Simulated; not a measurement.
# TePb2S (R-3m): notebook

Aim: see how the results for TePb2S move with the level of theory and the settings. Levels: PBE, LDA. Tasks: single point, equation of state.

Everything below comes from runs of the program. Logs are shortened: lines on timing, memory, paths and dates and some standing lists are left out, and cuts for length are marked.

### Step 1. Starting point

The structure is trigonal, space group R-3m (No. 166). Conventional cell: a = 4.444 Å, b = 4.444 Å, c = 21.780 Å, α = 90.00°, β = 90.00°, γ = 120.00°. Pb (site symmetry 3m) has 3 S at 3.04 Å and 3 Te at 3.25 Å as nearest neighbours. Around Te (site symmetry -3m) lie 6 Pb at 3.25 Å. S (site symmetry -3m) has 6 Pb at 3.04 Å as nearest neighbours.

The cell comes from a database or a generator and needn't be the stable form of this composition.

### Step 2. Single point, PBE, 29.18 Å³/atom (volume scaled by 0.94)

Contents of input.yaml:

```yaml
crystal:
  lattice:
    - [2.1766168958, 1.2566703507, 7.1116889683]
    - [-2.1766168958, 1.2566703507, 7.1116889683]
    - [0.0, -2.5133407014, 7.1116889683]
  atoms:
    - { symbol: Pb, position: [0.258288, 0.258288, 0.258288] }
    - { symbol: Pb, position: [0.741712, 0.741712, 0.741712] }
    - { symbol: Te, position: [0.5, 0.5, 0.5] }
    - { symbol: S, position: [0.0, 0.0, 0.0] }
kpoints:
  mp_grid: { grid: [7, 7, 7] }
scf:
  occupations: { method: fermi_dirac, width: 0.05 }
hamiltonian:
  xc: pbe
  pseudopotentials: { kind: all_electron, lapw: { basis_error: 0.001 } }
output:
  forces: true
  stress: true
  eigenvalues: true
```

Potentials or basis: all-electron LAPW, scalar-relativistic.

Run with:

```console
> dft run input.yaml --threads 2 --pin off --max-ram 6144MiB --backend cpu --events-out ev --progress --plain --runs-dir out
```

The program printed:

```text
Warning: RAYON_NUM_THREADS=2 ignored (pool sized by the plan → 2); use --threads N
LAPW: plane waves up to 6.984 Å⁻¹, error target 1.0e-3 eV per atom; small_component_spin mean_spin; S in spheres of 1.353 Å, 14 of its electrons in bands, Dirac shells []; Te in spheres of 1.557 Å, 24 of its electrons in bands, Dirac shells []; Pb in spheres of 1.627 Å, 36 of its electrons in bands, Dirac shells [] (how accurate: hamiltonian.pseudopotentials.lapw.basis_error, Limitations)
Engine: dft, x86_64-unknown-linux-gnu
Pseudopotentials: kind: all_electron
Pseudopotential: Pb, LAPW, valence charge 36, lapw/all_electron/scalar/gaussian/Pb, Koelling and Harmon's equation, gaussian nucleus
Pseudopotential: Te, LAPW, valence charge 24, lapw/all_electron/scalar/gaussian/Te, Koelling and Harmon's equation, gaussian nucleus
Pseudopotential: S, LAPW, valence charge 14, lapw/all_electron/scalar/gaussian/S, Koelling and Harmon's equation, gaussian nucleus
Functional definition: PBE
  parameter kappa = 0.804
  parameter beta = 0.06672455060314922
  exchange = pbe_x(kappa = kappa, mu = beta*pi^2/3)
  correlation = pbe_c(beta = beta)
Crystal: 4 atoms, lattice volume = 116.715 Å³
Basis set: ecut = 185.8194169585472 eV, 675 PW (Γ), FFT grids on a1−a3, a2−a3, a3, exchange–correlation at level 2
Bands: 66, of which v1, the nominal top of the filled ones, is band 55 counted from 1 (54 counted from 0)
Symmetry: 12 space group operations
Space group: R-3m (ITA 166), of the structure as read, at distance tolerance 4.9e-5 Å
k-points: 44 of 343
Non-local potential: Pb, projectors of the file, none
Non-local potential: Te, projectors of the file, none
Non-local potential: S, projectors of the file, none
Initial density: superposition of atomic densities (chi_scale 0.1, normalization cell, long waves kept (reshape's long-wave potential 0.36 eV rms))
[... 15 lines left out ...]
SCF 1 converged in 10 iterations: F = -1331881.989771 eV  dr2 = 1.53e-8
SCF converged after 10 iterations
Free energy (F): -1331881.989771 eV
Harris-Foulkes:  -1331881.989771 eV  (|F-HF|=2.79e-9)
Internal energy: -1331881.989754 eV  (E = F + TS)
E sigma→0 (E₀):  -1331881.989763 eV
Entropy (-TS):   -0.000017 eV (-0.004 meV/atom)
Fermi energy:    12.429813 eV
--- Per-component energies (eV) ---
  E_band       = -6884.245566
  E_kinetic    = 1516115.175729
  E_xc         = -26650.831964
  E_electrostatic = -2821346.333519  (all electrons and nuclei)
  E_smearing   = -0.000017  (= −TS)
  E_closure    = 0.000000  (closes the sum)
  E_atoms      = -1331865.904932  (free atoms, spherical and without spin; not in F)
  Σ components = -1331881.989771   (vs F -1331881.989771, Δ=0.00e0)
  Basis errors (estimates in eV, not in F): energy 3.2e-4 per atom: plane waves 2.9e-4 (1.5e-4 summed), levels above the bands 5.5e-67, relativity 3.8e-8, radial functions 2.7e-5, core shells 1.2e-8; eigenvalues (radial functions only) 2.2e-6; not estimated: angular momenta, meshes, grids; target (lapw.basis_error) 1.0e-3; muffin-tin radii S 1.353 Å, Te 1.557 Å, Pb 1.627 Å
--- Forces (eV/Å), atoms counted from 1 ---
  atom   1  Pb     0.00000000     0.00000000     0.07616039
  atom   2  Pb     0.00000000    -0.00000000    -0.07616039
  atom   3  Te     0.00000000     0.00000000    -0.00000000
  atom   4  S      0.00000000     0.00000000    -0.00000000
  max |Σ_I F_I| component: 2.78e-17 eV/Å
--- Stress (GPa, compression-positive) ---
        3.149377       0.000000       0.000000
        0.000000       3.149377      -0.000000
        0.000000      -0.000000       3.153629
  P = ⅓ Tr σ = 3.1508 GPa (31.508 kbar)
--- Band table (eV; the first three rows and the last of 44) ---
  k-point 0: bands = ["-193.1165", "-146.7645", "-137.9012", "-137.9012", "-137.8816", "-127.3365", "-127.3365", "-116.3634", "-116.3634", "-116.3612", "-116.3612", "-116.3608", "-116.3608", "-116.3608", "-116.3608", "-116.3589", "-116.3589", "-116.3589", "-116.3589", "-116.3589", "-116.3589", "-96.8167", "-96.7970", "-96.7970", "-69.1819", "-69.1818", "-69.1811", "-69.1811", "-69.1811", "-69.1811", "-24.1489", "-24.1478", "-24.1478", "-24.1269", "-24.1269", "-4.7164", "-4.7164", "-4.6977", "-4.6977", "-4.6930", "-4.6913", "-4.6876", "-4.6876", "-4.6563", "-4.6563", "-1.0371", "0.7642", "3.3638", "6.2782", "9.9103", "9.9103", "10.3044", "11.2643", "11.2643", "12.1472", "12.7370", "13.6563", "13.6563", "16.7659", "16.7659", "16.8229", "18.2016", "18.3477", "18.3477", "19.9491", "20.4653"]
  k-point 1: bands = ["-193.1165", "-146.7645", "-137.9012", "-137.9012", "-137.8816", "-127.3365", "-127.3365", "-116.3634", "-116.3634", "-116.3612", "-116.3612", "-116.3608", "-116.3608", "-116.3608", "-116.3608", "-116.3589", "-116.3589", "-116.3589", "-116.3589", "-116.3589", "-116.3589", "-96.8167", "-96.7970", "-96.7970", "-69.1819", "-69.1818", "-69.1811", "-69.1811", "-69.1811", "-69.1811", "-24.1488", "-24.1479", "-24.1479", "-24.1268", "-24.1266", "-4.7285", "-4.7108", "-4.7015", "-4.6968", "-4.6932", "-4.6871", "-4.6865", "-4.6827", "-4.6617", "-4.6563", "-0.8899", "0.8743", "3.5234", "5.7840", "9.4276", "9.7441", "10.2012", "10.9402", "10.9464", "11.2526", "13.6619", "14.1662", "15.1269", "15.4554", "16.3627", "16.4425", "17.7881", "18.8332", "19.0801", "19.9108", "20.8189"]
  k-point 2: bands = ["-193.1165", "-146.7645", "-137.9012", "-137.9012", "-137.8816", "-127.3365", "-127.3365", "-116.3634", "-116.3634", "-116.3612", "-116.3612", "-116.3608", "-116.3608", "-116.3608", "-116.3608", "-116.3589", "-116.3589", "-116.3589", "-116.3589", "-116.3589", "-116.3589", "-96.8167", "-96.7970", "-96.7970", "-69.1819", "-69.1818", "-69.1812", "-69.1811", "-69.1811", "-69.1811", "-24.1485", "-24.1481", "-24.1479", "-24.1268", "-24.1261", "-4.7550", "-4.7145", "-4.7048", "-4.7005", "-4.6911", "-4.6816", "-4.6772", "-4.6700", "-4.6656", "-4.6549", "-0.4968", "1.1495", "3.8204", "4.9091", "8.0568", "9.4109", "9.9409", "10.4427", "10.4527", "11.2197", "13.7331", "14.8472", "15.0283", "15.8298", "16.0854", "17.1929", "17.4195", "19.0911", "20.1268", "20.6078", "20.9275"]
  k-point 43: bands = ["-193.1165", "-146.7645", "-137.9012", "-137.9012", "-137.8816", "-127.3365", "-127.3365", "-116.3634", "-116.3634", "-116.3612", "-116.3612", "-116.3608", "-116.3608", "-116.3608", "-116.3608", "-116.3589", "-116.3589", "-116.3589", "-116.3589", "-116.3589", "-116.3589", "-96.8167", "-96.7970", "-96.7970", "-69.1819", "-69.1818", "-69.1811", "-69.1811", "-69.1811", "-69.1811", "-24.1488", "-24.1479", "-24.1479", "-24.1268", "-24.1266", "-4.7229", "-4.7084", "-4.7054", "-4.6974", "-4.6915", "-4.6877", "-4.6857", "-4.6819", "-4.6630", "-4.6609", "-0.7284", "0.4460", "4.4147", "5.1543", "9.2569", "9.6351", "10.1016", "11.1561", "11.2520", "11.6569", "13.3556", "14.1340", "14.1940", "15.9001", "16.0528", "16.3935", "17.3922", "18.6968", "19.1868", "20.2424", "20.6239"]
```

It took 24 s on 2 threads of Intel Xeon Platinum 8488C (Sapphire Rapids), shared host; peak memory 0.7 GiB.

What came out:

```yaml
Free_energy: -1331881.9898 eV
Pressure: 3.2 GPa
Largest_force: 0.076 eV/Å
Band_gap_on_the_k_mesh: 0.59 eV, direct
```

Caveat: spin-orbit coupling is left out, which as a rule narrows the gap of such compounds by several tenths of an eV; an odd mesh through Γ misses points on the zone boundary, where band edges often lie.

### Step 3. Single point, PBE, 29.80 Å³/atom (volume scaled by 0.96)

Edit input.yaml of step 2 so:

```diff
@@ -2,5 +2,5 @@
   lattice:
-    - [2.1766168958, 1.2566703507, 7.1116889683]
-    - [-2.1766168958, 1.2566703507, 7.1116889683]
-    - [0.0, -2.5133407014, 7.1116889683]
+    - [2.1919456888, 1.2655204335, 7.1617729351]
+    - [-2.1919456888, 1.2655204335, 7.1617729351]
+    - [0.0, -2.531040867, 7.1617729351]
   atoms:
```

Potentials or basis: all-electron LAPW, scalar-relativistic.

Run with:

```console
> dft run input.yaml --threads 2 --pin off --max-ram 6144MiB --backend cpu --events-out ev --progress --plain --runs-dir out
```

Wall time 22 s (2 threads of Intel Xeon Platinum 8488C (Sapphire Rapids), shared host); peak memory 0.7 GiB.

It converged, with:

* Free energy: -1331882.0293 eV
* Pressure: 2.0 GPa
* Largest force: 0.060 eV/Å
* Band gap on the k mesh: 0.65 eV, direct

Caveat: spin-orbit coupling is left out, which as a rule narrows the gap of such compounds by several tenths of an eV; an odd mesh through Γ misses points on the zone boundary, where band edges often lie.

### Step 4. Single point, PBE, 30.42 Å³/atom (volume scaled by 0.98)

Edit input.yaml of step 3 so:

```diff
@@ -2,5 +2,5 @@
   lattice:
-    - [2.1919456888, 1.2655204335, 7.1617729351]
-    - [-2.1919456888, 1.2655204335, 7.1617729351]
-    - [0.0, -2.531040867, 7.1617729351]
+    - [2.2070630334, 1.2742484364, 7.2111660334]
+    - [-2.2070630334, 1.2742484364, 7.2111660334]
+    - [0.0, -2.5484968729, 7.2111660334]
   atoms:
```

Run with:

```console
> dft run input.yaml --threads 2 --pin off --max-ram 6144MiB --backend cpu --events-out ev --progress --plain --runs-dir out
```

Wall time 20 s (2 threads of Intel Xeon Platinum 8488C (Sapphire Rapids), shared host); peak memory 0.68 GiB.

The run converged. Its results:

- Free energy: -1331882.0516 eV
- Pressure: 0.9 GPa
- Largest force: 0.045 eV/Å
- Band gap on the k mesh: 0.70 eV, direct

Caveat: spin-orbit coupling is left out, which as a rule narrows the gap of such compounds by several tenths of an eV; an odd mesh through Γ misses points on the zone boundary, where band edges often lie.

### Step 5. Single point, PBE, 31.04 Å³/atom

Edit input.yaml of step 4 so:

```diff
@@ -2,5 +2,5 @@
   lattice:
-    - [2.2070630334, 1.2742484364, 7.2111660334]
-    - [-2.2070630334, 1.2742484364, 7.2111660334]
-    - [0.0, -2.5484968729, 7.2111660334]
+    - [2.2219760738, 1.2828584843, 7.2598916063]
+    - [-2.2219760738, 1.2828584843, 7.2598916063]
+    - [0.0, -2.5657169687, 7.2598916063]
   atoms:
```

Run with:

```console
> dft run input.yaml --threads 2 --pin off --max-ram 6144MiB --backend cpu --events-out ev --progress --plain --runs-dir out
```

Wall time 18 s (2 threads of Intel Xeon Platinum 8488C (Sapphire Rapids), shared host); peak memory 0.69 GiB.

The run converged. Its results:

```yaml
Free_energy: -1331882.0584 eV
Pressure: 0.0 GPa
Largest_force: 0.032 eV/Å
Band_gap_on_the_k_mesh: 0.75 eV, direct
```

Caveat: spin-orbit coupling is left out, which as a rule narrows the gap of such compounds by several tenths of an eV; an odd mesh through Γ misses points on the zone boundary, where band edges often lie.

[end of part 1 of 2]
